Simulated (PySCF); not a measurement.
# Xenon: the same states on changed settings

One table from this session's results is given with a row withheld; the runs are named, their logs left out.

Method: unrestricted determinants in a Gaussian basis, no spin-orbit coupling in the energies. Code: PySCF 2.14.0.

### The atom as given

| Quantity | Value |
| --- | --- |
| Element | xenon (Z = 54) |
| Basis | jorge-DZP-DKH (8s6p3d1f, 48 functions) |
| Hamiltonian | the spin-free X2C one-electron Hamiltonian (Gaussian nucleus) |
| State 1 | Xe: [Xe], closed-shell 1S |
| State 2 | Xe⁺: [Kr] 4d10 5s2 5p5, 2P determinant |
| Methods | UHF, MN15, PBE, MP2, CCSD(T) |
| Core shells frozen in the correlated runs | valence: [Kr] 4d10 (for Xe) |

The outer shells:

Xe [Xe]
```
[Kr] core
4d [↑↓][↑↓][↑↓][↑↓][↑↓]
5s [↑↓]
5p [↑↓][↑↓][↑↓]
```

Xe+ [Kr] 4d10 5s2 5p5
```
[Kr] core
4d [↑↓][↑↓][↑↓][↑↓][↑↓]
5s [↑↓]
5p [↑↓][↑↓][↑ ]
```

The sound run (jorge-DZP-DKH, the spin-free X2C one-electron Hamiltonian (Gaussian nucleus), symmetry-adapted start, fine grid, valence correlation) gave:

```
species             method  energy (hartree)
     Xe                UHF       -7436.78522
     Xe               MN15       -7444.68623
     Xe                PBE       -7439.36034
     Xe      MP2 (valence)       -7436.82103
     Xe  CCSD(T) (valence)       -7436.82559
    Xe⁺                UHF       -7436.35335
    Xe⁺               MN15       -7444.22544
    Xe⁺                PBE       -7438.89796
    Xe⁺      MP2 (valence)       -7436.38472
    Xe⁺  CCSD(T) (valence)       -7436.38947
```

The runs were made by one driver on top of PySCF. The scripts below sum up each run's settings (the driver also hands on starting orbitals that pick excited configurations, and frozen orbitals as a list rather than a count), and the logs come from the driver's own runs.

The first run:

It was started by

```bash
$ OMP_NUM_THREADS=1 python atomrun2.py TASK.json OUT
```

input.py reads:

```python
from pyscf import gto, scf, dft, mp, cc
import basis_set_exchange as bse
mol = gto.M(atom="Xe 0 0 0", charge=0, spin=0, symmetry="D2h",
            basis=gto.basis.parse(bse.get_basis("jorge-DZP-DKH", elements=["Xe"], fmt="nwchem", header=False)),
            nucmod="G")
mf = scf.UHF(mol).sfx2c1e()
mf.irrep_nelec = {'Ag': (9, 9), 'B1g': (2, 2), 'B2g': (2, 2), 'B3g': (2, 2), 'B1u': (4, 4), 'B2u': (4, 4), 'B3u': (4, 4)}
mf.init_guess = "1e"
mf.max_cycle = 50
mf.kernel()
```

Among the steps run: Changed run, Xe; Changed run, Xe⁺.

One table of the session follows, with a row left open; its other results are not shown here.

Ionisation energy of Xe:

```
 method  sound run (eV)
    UHF               ?
   MN15          12.539
    PBE          12.582
    MP2          11.873
SCS-MP2          11.846
   CCSD          11.864
CCSD(T)          11.867
```

Q: Estimate the row for UHF from the others.

As computed: sound run (eV): 11.752. In the column «sound run (eV)» it is the lowest.

Timing: 20 of the runs behind this (PySCF) needed 0.03 to 2.5 s of wall time each (median 0.34 s), on one thread of Arm Neoverse V1. The hosts were shared with other jobs. Work shared with other runs, such as the integrals, isn't counted.
